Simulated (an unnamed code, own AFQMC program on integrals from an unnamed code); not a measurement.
# GeNH₃ (singlet): quantum Monte Carlo beside coupled cluster at distance Ge1–N2 = 1.816 Å, cc-pVDZ

Aim: compute GeNH₃ (singlet) with auxiliary-field quantum Monte Carlo on the same integrals as coupled cluster, and set the energies side by side.

Computed with the unnamed code, Gaussian basis, and an in-house AFQMC program on its integrals; all values are calculated. Level: cc-pVDZ, frozen cores.

The runs, in order: PBE (unrestricted); r2SCAN (unrestricted); PBE0 (unrestricted); B3LYP (unrestricted); wB97M-V (unrestricted); B2PLYP (unrestricted); CCSD(T) on RHF; CCSDT(Q) on RHF; Phaseless AFQMC, CISD trial on RHF; Phaseless AFQMC, single-determinant trial on RHF; Free-projection AFQMC, CISD trial on RHF; Phaseless AFQMC, CID trial on RHF; Phaseless AFQMC, CISD trial on RHF; Phaseless AFQMC, single-determinant trial on RHF; UHF.

1 further run of the same task is left out (it didn't finish).

### Step 1. The geometry

The geometry derives from a PBE0/def2-TZVP stationary point (not a proven minimum). One bond is set to the value named and the two fragments are kept rigid. No spin-orbit coupling is included. The filled d shell of Ge may be among the frozen orbitals whatever the setting's name suggests; the logs give the count.

5 atoms, charge 0, spin multiplicity 1.

Atoms are counted from 1 here; the program's logs count them from 0.

Bond lengths: Ge1–N2 1.816 Å, Ge1–H3 1.602 Å, N2–H4 1.007 Å, N2–H5 1.008 Å. Angles: N2–Ge1–H3 92.7°, Ge1–N2–H4 125.7°, Ge1–N2–H5 121.9°, H4–N2–H5 112.5°.

### Step 2. PBE (unrestricted)

in.yaml reads:

```yaml
crystal:
  periodic: [false, false, false]
  atoms:
    - {symbol: Ge, position_ang: [0.000000, -0.029201, 0.335370]}
    - {symbol: N, position_ang: [0.000000, 0.033731, -1.479233]}
    - {symbol: H, position_ang: [0.000000, 1.567055, 0.464899]}
    - {symbol: H, position_ang: [0.000000, 0.871757, -2.038009]}
    - {symbol: H, position_ang: [0.000000, -0.803094, -2.040289]}
basis:
  gaussian: {orbitals: cc-pVDZ}
magnetization: {spin_polarized: true, initial_magnetization: 0}
hamiltonian: {xc: {name: PBE}}
output: {orbitals: {seedname: orbitals}}
```

Run with:

```
dft run in.yaml --threads 1 --pin off --events-out ev --progress --plain --max-ram 1382MiB
```

Output:

```text
Functional definition: PBE
  name "PBE"
  cite "Perdew, Burke & Ernzerhof, Phys. Rev. Lett. 77, 3865 (1996) doi:10.1103/PhysRevLett.77.3865"
  parent pbe
  parameter kappa = 0.804
  parameter beta = 0.06672455060314922
  exchange = pbe_x(kappa = kappa, mu = beta*pi^2/3)
  correlation = pbe_c(beta = beta)
747 factors; their error is unknown
mean field evaluation 1: about -58037.3082 eV, gradient 4.4e1 eV
mean field evaluation 2: about -57984.4318 eV, gradient 9.3e1 eV
mean field evaluation 4: about -58045.2792 eV, gradient 5.0e0 eV
mean field evaluation 8: about -58045.4996 eV, gradient 1.1e-1 eV
mean field evaluation 16: about -58045.4997 eV, gradient 4.3e-6 eV
mean field -58045.49966181 eV, -2133.1327679188 hartree, gradient 3.6e-6 eV, S^2 0.000000; 0 other end points of the search recorded, 0 dependent functions left out
reference -58045.49969078 eV, -2133.1327689833 hartree; 21, 21 occupied and 35, 35 virtual orbitals, 747 factors
Total energy: -58045.49969078 eV, -2133.1327689833 hartree
```

Run time: 0.57 s. Hardware: 1 thread of AMD EPYC 9R45 (Zen 5), shared host.

From the report: ⟨S²⟩ of the determinant 0.000 (pure singlet: 0.00).

### Step 3. r2SCAN (unrestricted)

Edit in.yaml of step 2 so:

```diff
@@ -11,3 +11,2 @@
 magnetization: {spin_polarized: true, initial_magnetization: 0}
-hamiltonian: {xc: {name: PBE}}
-output: {orbitals: {seedname: orbitals}}
+hamiltonian: {xc: {name: r2SCAN}}
```

Launched as before.

Output:

```text
Functional definition: r2SCAN
  name "r2SCAN"
  cite "Furness, Kaplan, Ning, Perdew & Sun, J. Phys. Chem. Lett. 11, 8208 (2020) doi:10.1021/acs.jpclett.0c02405"
  cite "Furness, Kaplan, Ning, Perdew & Sun, J. Phys. Chem. Lett. 11, 9248 (2020) doi:10.1021/acs.jpclett.0c03077"
  parent r2scan
  parameter k0 = 0.174
  parameter k1 = 0.065
  parameter a1 = 4.9479
  exchange = r2scan_x(k0 = k0, k1 = k1, a1 = a1)
  correlation = r2scan_c
747 factors; their error is unknown
mean field evaluation 1: about -58048.0937 eV, gradient 4.0e1 eV
mean field evaluation 2: about -58007.4409 eV, gradient 8.3e1 eV
mean field evaluation 4: about -58054.6594 eV, gradient 3.1e0 eV
mean field evaluation 8: about -58054.7414 eV, gradient 4.4e-2 eV
mean field evaluation 16: about -58054.7287 eV, gradient 2.3e-5 eV
mean field -58054.72873221 eV, -2133.4719300003 hartree, gradient 2.3e-5 eV, S^2 0.000000; 0 other end points of the search recorded, 0 dependent functions left out
reference -58054.72874141 eV, -2133.4719303384 hartree; 21, 21 occupied and 35, 35 virtual orbitals, 747 factors
Total energy: -58054.72874141 eV, -2133.4719303384 hartree
```

It took 1.4 s on 1 thread of AMD EPYC 9R45 (Zen 5), shared host.

From the report: ⟨S²⟩ of the determinant 0.000 (pure singlet: 0.00).

### Step 4. PBE0 (unrestricted)

Edit in.yaml of step 3 so:

```diff
@@ -11,2 +11,3 @@
 magnetization: {spin_polarized: true, initial_magnetization: 0}
-hamiltonian: {xc: {name: r2SCAN}}
+hamiltonian: {xc: {name: PBE0}}
+output: {orbitals: {seedname: orbitals}}
```

Same command.

Output:

```text
Functional definition: PBE0
  name "PBE0"
  cite "Adamo & Barone, J. Chem. Phys. 110, 6158 (1999) doi:10.1063/1.478522"
  cite "Perdew, Burke & Ernzerhof, Phys. Rev. Lett. 77, 3865 (1996) doi:10.1103/PhysRevLett.77.3865"
  parent pbe
  parameter a = 0.25
  parameter kappa = 0.804
  parameter beta = 0.06672455060314922
  exchange = (1 - a)*pbe_x(kappa = kappa, mu = beta*pi^2/3) + a*exact_x
  correlation = pbe_c(beta = beta)
593 factors; integrals over basis functions are off by at most 1.4e-3 eV
mean field evaluation 1: about -58041.6603 eV, gradient 3.6e1 eV
mean field evaluation 2: about -58018.8384 eV, gradient 7.0e1 eV
mean field evaluation 4: about -58046.9476 eV, gradient 1.5e0 eV
mean field evaluation 8: about -58047.0251 eV, gradient 5.3e-2 eV
mean field evaluation 16: about -58047.0251 eV, gradient 1.6e-5 eV
mean field -58047.02512193 eV, -2133.1888275441 hartree, gradient 1.6e-5 eV, S^2 0.000000; 0 other end points of the search recorded, 0 dependent functions left out
reference -58047.02514339 eV, -2133.1888283327 hartree; 21, 21 occupied and 35, 35 virtual orbitals, 593 factors
Total energy: -58047.02514339 eV, -2133.1888283327 hartree
```

Wall time 0.84 s (1 thread of AMD EPYC 9R45 (Zen 5), shared host).

From the report: ⟨S²⟩ of the determinant 0.000 (pure singlet: 0.00).

### Step 5. B3LYP (unrestricted)

Edit in.yaml of step 4 so:

```diff
@@ -11,3 +11,2 @@
 magnetization: {spin_polarized: true, initial_magnetization: 0}
-hamiltonian: {xc: {name: PBE0}}
-output: {orbitals: {seedname: orbitals}}
+hamiltonian: {xc: {name: B3LYP}}
```

Same command.

Output (excerpt; [...] marks lines left out):

```text
Functional definition: B3LYP
  name "B3LYP"
  cite "Stephens, Devlin, Chabalowski & Frisch, J. Phys. Chem. 98, 11623 (1994) doi:10.1021/j100096a001"
  cite "Becke, Phys. Rev. A 38, 3098 (1988) doi:10.1103/PhysRevA.38.3098"
  cite "Lee, Yang & Parr, Phys. Rev. B 37, 785 (1988) doi:10.1103/PhysRevB.37.785"
  cite "Vosko, Wilk & Nusair, Can. J. Phys. 58, 1200 (1980) doi:10.1139/p80-159"
[...]
593 factors; integrals over basis functions are off by at most 1.4e-3 eV
[...]
mean field -58057.34013167 eV, -2133.5678971603 hartree, gradient 1.9e-5 eV, S^2 0.000000; 0 other end points of the search recorded, 0 dependent functions left out
reference -58057.34033052 eV, -2133.5679044678 hartree; 21, 21 occupied and 35, 35 virtual orbitals, 593 factors
Total energy: -58057.34033052 eV, -2133.5679044678 hartree
```

Run time: 0.84 s. Hardware: 1 thread of AMD EPYC 9R45 (Zen 5), shared host.

From the report: ⟨S²⟩ of the determinant 0.000 (pure singlet: 0.00).

### Step 6. wB97M-V (unrestricted)

Edit in.yaml of step 5 so:

```diff
@@ -11,2 +11,3 @@
 magnetization: {spin_polarized: true, initial_magnetization: 0}
-hamiltonian: {xc: {name: B3LYP}}
+hamiltonian: {xc: {name: wB97M-V}}
+output: {orbitals: {seedname: orbitals}}
```

The command is unchanged.

Output (excerpt; [...] marks lines left out):

```text
Functional definition: wB97M-V
  name "wB97M-V"
  cite "Mardirossian & Head-Gordon, J. Chem. Phys. 144, 214110 (2016) doi:10.1063/1.4952647"
  cite "Becke, J. Chem. Phys. 107, 8554 (1997) doi:10.1063/1.475007"
  cite "Vydrov & Van Voorhis, J. Chem. Phys. 133, 244103 (2010) doi:10.1063/1.3521275"
  # Of w^i u^j: cxij and so on, Table III.
[...]
  gx(w, u) = 1 - cx + cx01*u + cx10*w
  gss(w, u) = css00 + css04*u^4 + css10*w + css20*w^2 + css43*w^4*u^3
  gos(w, u) = cos00 + cos10*w + (cos20 + cos21*u)*w^2 + (cos60 + cos61*u)*w^6
[...]
      + integral(e_c_pw_mod_opposite_spin*gos(b97_w_opposite, b97_u_opposite)) + vv10(b, c)
593 factors; integrals over basis functions are off by at most 1.4e-3 eV
172 factors; integrals over basis functions are off by at most 4.4e-6 eV
[...]
mean field -58052.09931233 eV, -2133.3753006019 hartree, gradient 7.8e-5 eV, S^2 0.000000; 0 other end points of the search recorded, 0 dependent functions left out
reference -58052.09934478 eV, -2133.3753017943 hartree; 21, 21 occupied and 35, 35 virtual orbitals, 593 factors
Total energy: -58052.09934478 eV, -2133.3753017943 hartree
```

It took 2.9 s on 1 thread of AMD EPYC 9R45 (Zen 5), shared host; peak memory 0.25 GiB.

From the report: ⟨S²⟩ of the determinant 0.000 (pure singlet: 0.00).

### Step 7. B2PLYP (unrestricted)

Edit in.yaml of step 6 so:

```diff
@@ -11,3 +11,3 @@
 magnetization: {spin_polarized: true, initial_magnetization: 0}
-hamiltonian: {xc: {name: wB97M-V}}
-output: {orbitals: {seedname: orbitals}}
+hamiltonian: {xc: {name: B2PLYP}}
+correlation: {electrons: outside_noble_gas}
```

The command is unchanged.

Output (excerpt; [...] marks lines left out):

```text
Functional definition: B2PLYP
  name "B2PLYP"
  cite "Grimme, J. Chem. Phys. 124, 034108 (2006) doi:10.1063/1.2148954"
  cite "Becke, Phys. Rev. A 38, 3098 (1988) doi:10.1103/PhysRevA.38.3098"
  cite "Lee, Yang & Parr, Phys. Rev. B 37, 785 (1988) doi:10.1103/PhysRevB.37.785"
[...]
593 factors; integrals over basis functions are off by at most 1.4e-3 eV
[...]
mean field -58040.64455346 eV, -2132.9543459778 hartree, gradient 5.4e-6 eV, S^2 0.000000; 2 other end points of the search recorded, 0 dependent functions left out
15 core orbitals not correlated: weight in the atoms' cores, before any rotation towards them, 0.998 or more for the frozen orbitals, at most 0.003 for the correlated occupied ones
reference -58040.64467911 eV, -2132.9543505953 hartree; 6, 6 occupied and 35, 35 virtual orbitals, 593 factors
second order -8.80260191 eV of doubles, -0.00000000 eV of singles
Total energy: -58043.02138162 eV, -2133.0416928018 hartree
```

Run time: 1.1 s. Hardware: 1 thread of AMD EPYC 9R45 (Zen 5), shared host.

From the report: ⟨S²⟩ of the determinant 0.000 (pure singlet: 0.00).

### Step 8. CCSD(T) on RHF

Edit in.yaml of step 7 so:

```diff
@@ -10,4 +10,3 @@
   gaussian: {orbitals: cc-pVDZ}
-magnetization: {spin_polarized: true, initial_magnetization: 0}
-hamiltonian: {xc: {name: B2PLYP}}
-correlation: {electrons: outside_noble_gas}
+magnetization: {spin_polarized: false}
+correlation: {method: ccsd_t, electrons: outside_noble_gas, hamiltonian_folder: ham}
```

Same command.

Output (excerpt; [...] marks lines left out):

```text
Functional definition: HF
  name "HF"
  cite "Fock, Z. Phys. 61, 126 (1930) doi:10.1007/BF01340294"
  parent pbe
[...]
593 factors; integrals over basis functions are off by at most 1.4e-3 eV
[...]
mean field -58001.63150367 eV, -2131.5206428420 hartree, gradient 1.8e-6 eV, S^2 0.000000; 0 other end points of the search recorded, 0 dependent functions left out
15 core orbitals not correlated: weight in the atoms' cores, before any rotation towards them, 0.998 or more for the frozen orbitals, at most 0.002 for the correlated occupied ones
reference -58001.63150367 eV, -2131.5206428420 hartree; 6, 6 occupied and 35, 35 virtual orbitals, 593 factors
second order -7.03880344 eV of doubles, -0.00000000 eV of singles
cycle   1  -7.45406855 eV  change   -4.2e-1 eV  update   8.4e-2
[...]
cycle  10  -7.78535145 eV  change    8.9e-7 eV  update   5.5e-6
perturbative correction -0.22429417 eV, -0.0082426588 hartree
Total energy: -58009.64114930 eV, -2131.8149918896 hartree
```

Wall time 0.51 s (1 thread of AMD EPYC 9R45 (Zen 5), shared host).

From the report: correlation -8.0096 eV; T1 0.020; largest double amplitude 0.07.

This run also writes the integrals to the folder ham.

### Step 9. CCSDT(Q) on RHF

Edit in.yaml of step 8 so:

```diff
@@ -11,2 +11,2 @@
 magnetization: {spin_polarized: false}
-correlation: {method: ccsd_t, electrons: outside_noble_gas, hamiltonian_folder: ham}
+correlation: {method: ccsdt_q, electrons: outside_noble_gas}
```

Launched as before.

Output (excerpt; [...] marks lines left out):

```text
Functional definition: HF
  name "HF"
  cite "Fock, Z. Phys. 61, 126 (1930) doi:10.1007/BF01340294"
  parent pbe
[...]
1112 factors; integrals over basis functions are off by at most 2.3e-7 eV
[...]
mean field -58001.63167405 eV, -2131.5206491032 hartree, gradient 3.3e-6 eV, S^2 0.000000; 0 other end points of the search recorded, 0 dependent functions left out
15 core orbitals not correlated: weight in the atoms' cores, before any rotation towards them, 0.998 or more for the frozen orbitals, at most 0.002 for the correlated occupied ones
reference -58001.63167405 eV, -2131.5206491032 hartree; 6, 6 occupied and 35, 35 virtual orbitals, 1112 factors
second order -7.03882927 eV of doubles, -0.00000000 eV of singles
cycle   1  -7.45406114 eV  change   -4.2e-1 eV  update   9.4e-2
[...]
cycle  15  -8.02941235 eV  change   -3.6e-7 eV  update   4.7e-7
perturbative correction -0.02168749 eV, -0.0007970006 hartree
Total energy: -58009.68277388 eV, -2131.8165215650 hartree
```

Wall time 4.3 s (1 thread of AMD EPYC 9R45 (Zen 5), shared host); peak memory 0.25 GiB.

From the report: correlation -8.0511 eV; T1 0.021; largest double amplitude 0.08.

### Step 10. Phaseless AFQMC, CISD trial on RHF

It reads the integrals that the CCSD(T) run on this determinant wrote.

Run with:

```
afqmc ham --method phaseless --trial cisd --walkers 60 --populations 1 --least-time 40 --time-step 0.005 --steps-per-block 50 --equilibration-blocks 28 --max-blocks 300 --target-error 0.00042 --factor-cut 1e-05 --seed 929 --release-times 0.24,0.51,0.99,1.62,2.4 --release-step 0.03 --release-every 4 --taylor-order 6
```

Output:

```text
orbitals 41  electrons 6 6  factors 336 of 593
reference energy -2131.52064284 Eh
CCSD correlation -0.28610629 Eh in 10 cycles, weight of the determinant in the CISD state 0.8712
energy of the start -2131.806749 Eh
 block  time / (1/Eh)  mean weight  energy / Eh
     1     0.250  0.9998  -2131.802490
     2     0.500  1.0009  -2131.806045
     3     0.750  0.9979  -2131.807113
     4     1.000  1.0006  -2131.806300
     5     1.250  0.9996  -2131.813456
     6     1.500  1.0003  -2131.821141
     7     1.750  1.0017  -2131.814276
     8     2.000  1.0030  -2131.809267
     9     2.250  1.0026  -2131.814917
    10     2.500  1.0007  -2131.815441
    17     4.250  1.0016  -2131.811195
    25     6.250  1.0003  -2131.814108
    33     8.250  0.9997  -2131.810292
    41    10.250  0.9993  -2131.814259
    49    12.250  0.9992  -2131.818225
    57    14.250  1.0005  -2131.818758
    65    16.250  0.9983  -2131.819303
    73    18.250  0.9981  -2131.822412
    81    20.250  1.0018  -2131.820467
    89    22.250  0.9981  -2131.815003
    97    24.250  1.0006  -2131.820896
   105    26.250  0.9983  -2131.818862
   113    28.250  1.0004  -2131.816631
   121    30.250  1.0016  -2131.819364
   129    32.250  1.0009  -2131.827089
   137    34.250  1.0013  -2131.826830
   145    36.250  0.9967  -2131.815037
   153    38.250  1.0016  -2131.825893
   161    40.250  1.0019  -2131.805913
   169    42.250  1.0017  -2131.819295
   177    44.250  0.9993  -2131.813330
   185    46.250  1.0025  -2131.823383
   193    48.250  1.0003  -2131.806079
   201    50.250  0.9986  -2131.813414
   209    52.250  1.0003  -2131.823112
   217    54.250  1.0028  -2131.831379
   225    56.250  0.9974  -2131.818790
   233    58.250  1.0018  -2131.817058
   241    60.250  0.9950  -2131.816607
   249    62.250  1.0012  -2131.810660
   257    64.250  0.9990  -2131.814005
   265    66.250  0.9980  -2131.820719
   273    68.250  1.0016  -2131.834774
   281    70.250  0.9980  -2131.816579
   289    72.250  1.0003  -2131.817848
   297    74.250  1.0024  -2131.818366
   305    76.250  0.9998  -2131.805871
   313    78.250  1.0011  -2131.822722
   321    80.250  0.9997  -2131.824619
blocks merged  error / Eh  count
     1  0.000366  300
     2  0.000449  150
     4  0.000530  75
     8  0.000603  37
    16  0.000585  18
    32  0.000680  9
released: time / (1/Eh)  energy / Eh  error  mean overlap
  0.24  -2131.817172  0.000609  0.9921
  0.51  -2131.816929  0.000575  0.9928
  0.99  -2131.816134  0.000662  1.0019
  1.62  -2131.816269  0.000646  1.0030
  2.40  -2131.817514  0.000816  1.0040
energy -2131.817118 +/- 0.000603 Eh
```

Hardware: 1 thread of AMD EPYC 9R45 (Zen 5), shared host.

Energy -58009.6990 ± 0.0164 eV. Caveats: constraint bias not in the error.

### Step 11. Phaseless AFQMC, single-determinant trial on RHF

It reads the integrals that the CCSD(T) run on this determinant wrote.

Run with:

```
afqmc ham --method phaseless --trial hf --walkers 120 --populations 1 --least-time 40 --time-step 0.005 --steps-per-block 20 --equilibration-blocks 112 --max-blocks 600 --target-error 0.00126 --factor-cut 1e-05 --seed 6239 --taylor-order 6
```

Output:

```text
orbitals 41  electrons 6 6  factors 336 of 593
reference energy -2131.52064284 Eh
CCSD correlation -0.28610629 Eh in 10 cycles, weight of the determinant in the CISD state 0.8712
energy of the start -2131.520643 Eh
 block  time / (1/Eh)  mean weight  energy / Eh
     1     0.100  0.9999  -2131.591138
     2     0.200  1.0014  -2131.638251
     3     0.300  1.0021  -2131.670456
     4     0.400  1.0016  -2131.708013
     5     0.500  1.0029  -2131.724169
     6     0.600  1.0017  -2131.734718
     7     0.700  0.9988  -2131.748700
     8     0.800  1.0020  -2131.744900
     9     0.900  0.9992  -2131.778335
    10     1.000  1.0021  -2131.779495
    18     1.800  1.0008  -2131.810171
    35     3.500  0.9989  -2131.841632
    52     5.200  1.0013  -2131.823998
    69     6.900  0.9994  -2131.773942
    86     8.600  0.9998  -2131.827531
   103    10.300  1.0005  -2131.843281
   120    12.000  1.0002  -2131.978778
   137    13.700  1.0012  -2131.846366
   154    15.400  1.0010  -2131.819467
   171    17.100  1.0009  -2131.827238
   188    18.800  1.0003  -2131.792418
   205    20.500  0.9986  -2131.824096
   222    22.200  0.9999  -2131.793693
   239    23.900  1.0055  -2131.797678
   256    25.600  1.0000  -2131.853298
   273    27.300  1.0008  -2131.813674
   290    29.000  0.9992  -2131.851176
   307    30.700  1.0019  -2131.837123
   324    32.400  1.0024  -2131.831122
   341    34.100  1.0004  -2131.849522
   358    35.800  0.9992  -2131.794007
   375    37.500  1.0027  -2131.808948
   392    39.200  1.0028  -2131.828182
   409    40.900  1.0025  -2131.820839
   426    42.600  1.0002  -2131.802648
   443    44.300  1.0011  -2131.813014
   460    46.000  0.9989  -2131.789616
   477    47.700  1.0003  -2131.849299
   494    49.400  1.0003  -2131.816635
   511    51.100  0.9980  -2131.777751
   528    52.800  1.0006  -2131.861135
   545    54.500  0.9982  -2131.793250
   562    56.200  0.9966  -2131.820580
   579    57.900  1.0000  -2131.846268
   596    59.600  0.9995  -2131.824455
   613    61.300  1.0004  -2131.844602
   630    63.000  0.9985  -2131.812284
   647    64.700  1.0001  -2131.799874
   664    66.400  1.0006  -2131.830520
   681    68.100  0.9991  -2131.894870
   698    69.800  0.9998  -2131.811561
blocks merged  error / Eh  count
     1  0.001251  600
     2  0.001679  300
     4  0.002214  150
     8  0.002771  75
    16  0.002081  37
    32  0.002282  18
    64  0.001475  9
energy -2131.821987 +/- 0.002282 Eh
```

Energy -58009.8315 ± 0.0621 eV. Caveats: constraint bias not in the error; error above the target.

### Step 12. Free-projection AFQMC, CISD trial on RHF

It reads the integrals that the CCSD(T) run on this determinant wrote.

Run with:

```
afqmc ham --method free --trial cisd --walkers 60 --time-step 0.03 --max-blocks 80 --target-error 0.00042 --factor-cut 1e-05 --seed 8328 --times 0,0.21,0.42,0.81,1.2,1.8,2.4,3 --taylor-order 8
```

Output:

```text
orbitals 41  electrons 6 6  factors 336 of 593
reference energy -2131.52064284 Eh
CCSD correlation -0.28610629 Eh in 10 cycles, weight of the determinant in the CISD state 0.8712
repeat  energy at the last time / Eh  error
    10  -2131.816150  0.002230
    20  -2131.817289  0.001633
    30  -2131.816881  0.001183
    40  -2131.817780  0.001027
    50  -2131.817453  0.000862
    60  -2131.817026  0.000779
    70  -2131.817015  0.000727
    80  -2131.816951  0.000659
time / (1/Eh)  energy / Eh  error  mean overlap
  0.00  -2131.806462  0.000402  1.1474
  0.21  -2131.810915  0.000419  1.1505
  0.42  -2131.813659  0.000417  1.1477
  0.81  -2131.814580  0.000386  1.1549
  1.20  -2131.815757  0.000433  1.1475
  1.80  -2131.816040  0.000548  1.1522
  2.40  -2131.817652  0.000669  1.1193
  3.00  -2131.816951  0.000659  1.1265
energy -2131.816951 +/- 0.000659 Eh
```

Energy -58009.6944 ± 0.0179 eV. Caveats: remainder of the start not in the error; error above the target.

[end of part 1 of 2]
